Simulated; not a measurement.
# W (Tungsten) (310): surface energy and levels

This session takes W (Tungsten) and sets out to compute energy, relaxation and work function or band edges of the (310) face.

Computed with an electronic-structure code (DFT LDA, scalar-relativistic, plane waves, PAW, unless a step's input says otherwise).

2 further runs of the same task are left out: 2 set aside as unsound or not needed.

### 1 The starting structure

It takes space group Im-3m (No. 229, cubic). Conventional cell: a = 3.136 Å, b = 3.136 Å, c = 3.136 Å, α = 90.00°, β = 90.00°, γ = 90.00°. W (site symmetry m-3m) has 8 W at 2.72 Å as nearest neighbours.

As a file:

```cif
data_structure
_symmetry_space_group_name_H-M 'Im-3m'
_symmetry_Int_Tables_number 229
_cell_length_a 3.1359
_cell_length_b 3.1359
_cell_length_c 3.1359
_cell_angle_alpha 90.000
_cell_angle_beta 90.000
_cell_angle_gamma 90.000
_cell_volume 30.84
loop_
_atom_site_label
_atom_site_type_symbol
_atom_site_symmetry_multiplicity
_atom_site_Wyckoff_symbol
_atom_site_fract_x
_atom_site_fract_y
_atom_site_fract_z
_atom_site_occupancy
W1 W 2 a 0.00000 0.00000 0.00000 1
```

It is the result of an earlier relaxation at this level (volume 15.42 Å³/atom; gap on the mesh: none (metal)).

### 2 Bulk reference on the slab's mesh

Contents of input.yaml:

```yaml
crystal:
  lattice:
    - [3.1358820226, 0.0, 0.0]
    - [-1.5679410113, 4.9582648325, 0.0]
    - [1.5679410113, -1.983305933, 0.9916529665]
  atoms:
    - { symbol: W, position: [0.0, 0.0, 0.0] }
basis:
  ecutwfc: 420
kpoints:
  mp_grid: { grid: [12, 7, 34] }
hamiltonian:
  xc: lda
scf:
  occupations: { method: gaussian, width: 0.1 }
output:
  forces: true
  stress: true
  eigenvalues: true
```

Command:

```console
dft run input.yaml --threads 2 --pin off --max-ram 5120MiB --backend cpu --events-out ev --progress --plain --runs-dir out
```

What it wrote, shortened:

```text
Warning: crystal.symmetry: narrowed to the stabiliser of the k-point mesh — unitary ops 48 → 2; excluded 46 operations that carry a point of the 12×7×34 mesh (shift [0, 0, 0]) off the mesh (the run samples exactly the mesh kpoints.mp_grid names, as under crystal.symmetry.detect: false, [...]
Warning: RAYON_NUM_THREADS=2 ignored (pool sized by the plan → 2); use --threads N
[...]
Pseudopotentials: kind: paw
Pseudopotential: W, paw, valence charge 14, recommended cutoff 420 eV (normal), W.paw
Functional definition: SPW92
[...]
Crystal: 1 atoms, lattice volume = 15.419 Å³
Basis set: ecut = 420 eV, 321 PW (Γ), FFT grids on a1−a3, a2+2a3, a3
Bands: 11, of which v1, the nominal top of the filled ones, is band 7 counted from 1 (6 counted from 0)
Symmetry: 2 space group operations
k-points: 1430 of 2856
[...]
SCF iter   1: F=—  HF=-10129.848711 eV  |F-HF|=—  |Δ(HF+E_count)|=         —  Δρ=4.93e-3  dr2=2.51e-3  ethr=1.77e-3  ⟨swp⟩=5.0  Hψ=82585  notcnv=0
[...]
SCF iter   6: F=-10129.847658 eV  HF=-10129.847658 eV  |F-HF|=1.27e-11  |Δ(HF+E_count)|=  1.82e-11  Δρ=3.85e-7  dr2=1.52e-11  ethr=4.56e-12  ⟨swp⟩=1.5  Hψ=45775  notcnv=0
[...]
SCF converged after 6 iterations
Free energy (F): -10129.847658 eV
[...]
E sigma→0 (E₀):  -10129.846481 eV
Entropy (-TS):   -0.002354 eV (-2.354 meV/atom)
Fermi energy:    23.018480 eV
[...]
--- Forces (eV/Å), atoms counted from 1 ---
  atom   1  W      0.00000000     0.00000000     0.00000000
[...]
--- Stress (GPa, compression-positive) ---
       -0.326953       0.088968      -0.119120
        0.088968      -0.235520      -0.233511
       -0.119120      -0.233511      -0.228754
  P = ⅓ Tr σ = -0.2637 GPa (-2.637 kbar)
--- Band table (eV; the first three rows and the last of 1430) ---
  k-point 0: bands = ["-51.0905", "-14.6284", "-14.6262", "-14.6254", "13.2385", "21.6643", "21.6659", "21.6678", "25.2229", "25.2238", "37.6512"]
[...]
```

Run time: 8.1 s. Hardware: 2 threads of Intel Xeon at 2.70GHz, shared host; peak memory 0.54 GiB.

Bulk reference and slab share their plane, in-plane mesh and smearing. Its energy with the smearing taken to zero: -10129.8465 eV/atom.

### 3 Cutting the (310) slab

Planes are indexed in the bulk's conventional cell (Im-3m (No. 229)), a = 3.136 Å, b = 3.136 Å, c = 3.136 Å, α = 90.00°, β = 90.00°, γ = 90.00°.

Cut from the relaxed bulk: a (310) slab, 11.9 Å thick as cut, with 15 Å of vacuum; its outer planes are W (top) and W (bottom).

The slab as cut. Its planes from the bottom up:

| plane | atoms per cell | height over the lowest (Å) |
| --- | --- | --- |
| 1 | W | 0.00 |
| 2 | W | 0.99 |
| 3 | W | 1.98 |
| 4 | W | 2.97 |
| 5 | W | 3.97 |
| 6 | W | 4.96 |
| 7 | W | 5.95 |
| 8 | W | 6.94 |
| 9 | W | 7.93 |
| 10 | W | 8.92 |
| 11 | W | 9.92 |
| 12 | W | 10.91 |
| 13 | W | 11.90 |

### 4 Single point on the unrelaxed (310) slab

The cell repeats along c, and a dipole correction in the vacuum removes the field between the copies.

Contents of input.yaml:

```yaml
crystal:
  lattice:
    - [3.1358820226, 0.0, 0.0]
    - [-1.5679410113, 4.9582648325, 0.0]
    - [0.0, 0.0, 26.899835598]
  atoms:
    - { symbol: W, position: [0.3, 0.6, 0.2788121129] }
    - { symbol: W, position: [0.6, 0.2, 0.3156767608] }
    - { symbol: W, position: [0.9, 0.8, 0.3525414086] }
    - { symbol: W, position: [0.2, 0.4, 0.3894060565] }
    - { symbol: W, position: [0.5, 0.0, 0.4262707043] }
    - { symbol: W, position: [0.8, 0.6, 0.4631353522] }
    - { symbol: W, position: [0.1, 0.2, 0.5] }
    - { symbol: W, position: [0.4, 0.8, 0.5368646478] }
    - { symbol: W, position: [0.7, 0.4, 0.5737292957] }
    - { symbol: W, position: [0.0, 0.0, 0.6105939435] }
    - { symbol: W, position: [0.3, 0.6, 0.6474585914] }
    - { symbol: W, position: [0.6, 0.2, 0.6843232392] }
    - { symbol: W, position: [0.9, 0.8, 0.7211878871] }
basis:
  ecutwfc: 420
kpoints:
  mp_grid: { grid: [12, 7, 1] }
hamiltonian:
  xc: lda
scf:
  occupations: { method: gaussian, width: 0.1 }
output:
  forces: true
  stress: true
  eigenvalues: true
  write_density: true
  write_potential: true
  elf: true
  volumetric_format: npy
efield:
  axis: 3
  dipole_correction: true
```

Command:

```console
dft run input.yaml --threads 2 --pin off --max-ram 5120MiB --backend cpu --events-out ev --progress --plain --runs-dir out
```

What it wrote, shortened:

```text
Warning: crystal.symmetry: narrowed to the stabiliser of the k-point mesh — unitary ops 2 → 1; excluded 1 operation that carries a point of the 12×7×1 mesh (shift [0, 0, 0]) off the mesh (the run samples exactly the mesh kpoints.mp_grid names, as under crystal.symmetry.detect: false, and [...]
Warning: RAYON_NUM_THREADS=2 ignored (pool sized by the plan → 2); use --threads N
[...]
[... 3 set-up lines as earlier in the session ...]
[...]
Crystal: 13 atoms, lattice volume = 418.253 Å³
Basis set: ecut = 420 eV, 8197 PW (Γ)
Bands: 110, of which v1, the nominal top of the filled ones, is band 91 counted from 1 (90 counted from 0)
Symmetry: 1 space group operations
k-points: 43 of 84 (time reversal used)
[...]
SCF iter   1: F=—  HF=-131679.294929 eV  |F-HF|=—  |Δ(HF+E_count)|=         —  Δρ=5.39e-3  dr2=3.83e-1  ethr=1.77e-3  p=0.000 e·Å  D=1.27e-13 V/Å  ΔV_dip=-0.00 eV  dr2_dipole=1.32e-6  V_vac-E_F(+/−)=4.53/4.53 eV  ⟨swp⟩=9.0  Hψ=22254  notcnv=0
[...]
WARN: The output density's exchange-correlation potential varies sharply where the density is thin. Do not read a vacuum level from v_tot or v_xc, or from such a field of the output density. On a cell that repeats whose density bears no net charge and no dipole along the vacuum's axis use [...]
SCF converged after 8 iterations
Free energy (F): -131679.262141 eV
[...]
E sigma→0 (E₀):  -131679.237875 eV
Entropy (-TS):   -0.048533 eV (-3.733 meV/atom)
Fermi energy:    8.788023 eV
Dipole field:    D = 0.000010 V/Å  (p = 0.000022 e·Å, saw-weighted, corrected)
Work function:   Φ+ = 4.3841 eV   Φ− = 4.3844 eV
Levels:          The Fermi level and band energies are counted from a zero that moves with the ramp; work functions are not
[...]
--- Forces (eV/Å), atoms counted from 1 ---
  atom   1  W     -0.00243140    -0.47780167     2.44997243
  atom   2  W     -0.00076954     0.66230442    -0.55304907
  atom   3  W      0.00223609     0.00071655    -1.33242611
  atom   4  W      0.00367482    -0.05337565    -0.41923967
  atom   5  W     -0.00411614    -0.23902726    -0.05174807
  atom   6  W      0.00851656    -0.01147541     0.06768161
  atom   7  W     -0.00000005     0.00009858    -0.00001701
  atom   8  W     -0.00851730     0.01132468    -0.06762293
[...]
--- Stress (GPa, compression-positive) ---
       -6.027590       0.001906      -0.001400
        0.001906      -5.656325       0.153507
       -0.001400       0.153507      -4.035635
  P = ⅓ Tr σ = -5.2399 GPa (-52.399 kbar)
--- Band table (eV; the first three rows and the last of 43) ---
[...]
```

Run time: 3.3 min. Hardware: 2 threads of Intel Xeon at 2.70GHz, shared host; peak memory 1.6 GiB.

Read from this run: work function 4.38 eV.

The maps below are laid out on this run's own conventional cell (a, b, c = 9.917, 3.136, 26.900 Å).

Density in a lattice plane of the grid's cell (edges 9.92 and 26.90 Å, at 0.000 of the third edge), which holds W.

Ten even steps from ' ' (0.00 e/Å³) to '@' (4.98 e/Å³):
```
                
                
                
                
              --
        ..@@  **
..  %%==  ..    
@@        ..::  
      @@  ..--  
..@@  ..        
        **  ##--
  --##  ++      
..        ..  @@
    ==..  @@    
    ..          
                
                
                
                
                
```
Columns run along the first of these edges and rows up along the second, over one cell in 8 and 20 even steps from the bottom left corner. Atoms in the plane (fractional): W at (0.30, 0.28), W at (0.60, 0.32), W at (0.90, 0.35), W at (0.20, 0.39), W at (0.50, 0.43), W at (0.80, 0.46), W at (0.10, 0.50), W at (0.40, 0.54), W at (0.70, 0.57), W at (0.00, 0.61), W at (0.30, 0.65), W at (0.60, 0.68), W at (0.90, 0.72).

ELF in the same plane.

Ten even steps from '0' (0.00) to '9' (0.67):
```
00000000
00000000
00000000
00133100
14269237
45463969
27975366
44556363
75682366
33635624
74759497
77958563
34255554
67742965
24634484
00000242
00000000
00000000
00000000
00000000
```
Columns run along the first of these edges and rows up along the second, over one cell in 8 and 20 even steps from the bottom left corner. Atoms in the plane (fractional): W at (0.30, 0.28), W at (0.60, 0.32), W at (0.90, 0.35), W at (0.20, 0.39), W at (0.50, 0.43), W at (0.80, 0.46), W at (0.10, 0.50), W at (0.40, 0.54), W at (0.70, 0.57), W at (0.00, 0.61), W at (0.30, 0.65), W at (0.60, 0.68), W at (0.90, 0.72).

Both are smooth fields of the valence electrons: close to the nuclei they are not physical.

Outside the cores ELF peaks at 0.62 outside the outer layer, 1.9 Å from W; 0.55 between the atoms, 1.6 Å from W.

(Continued in part 2 of 2.)
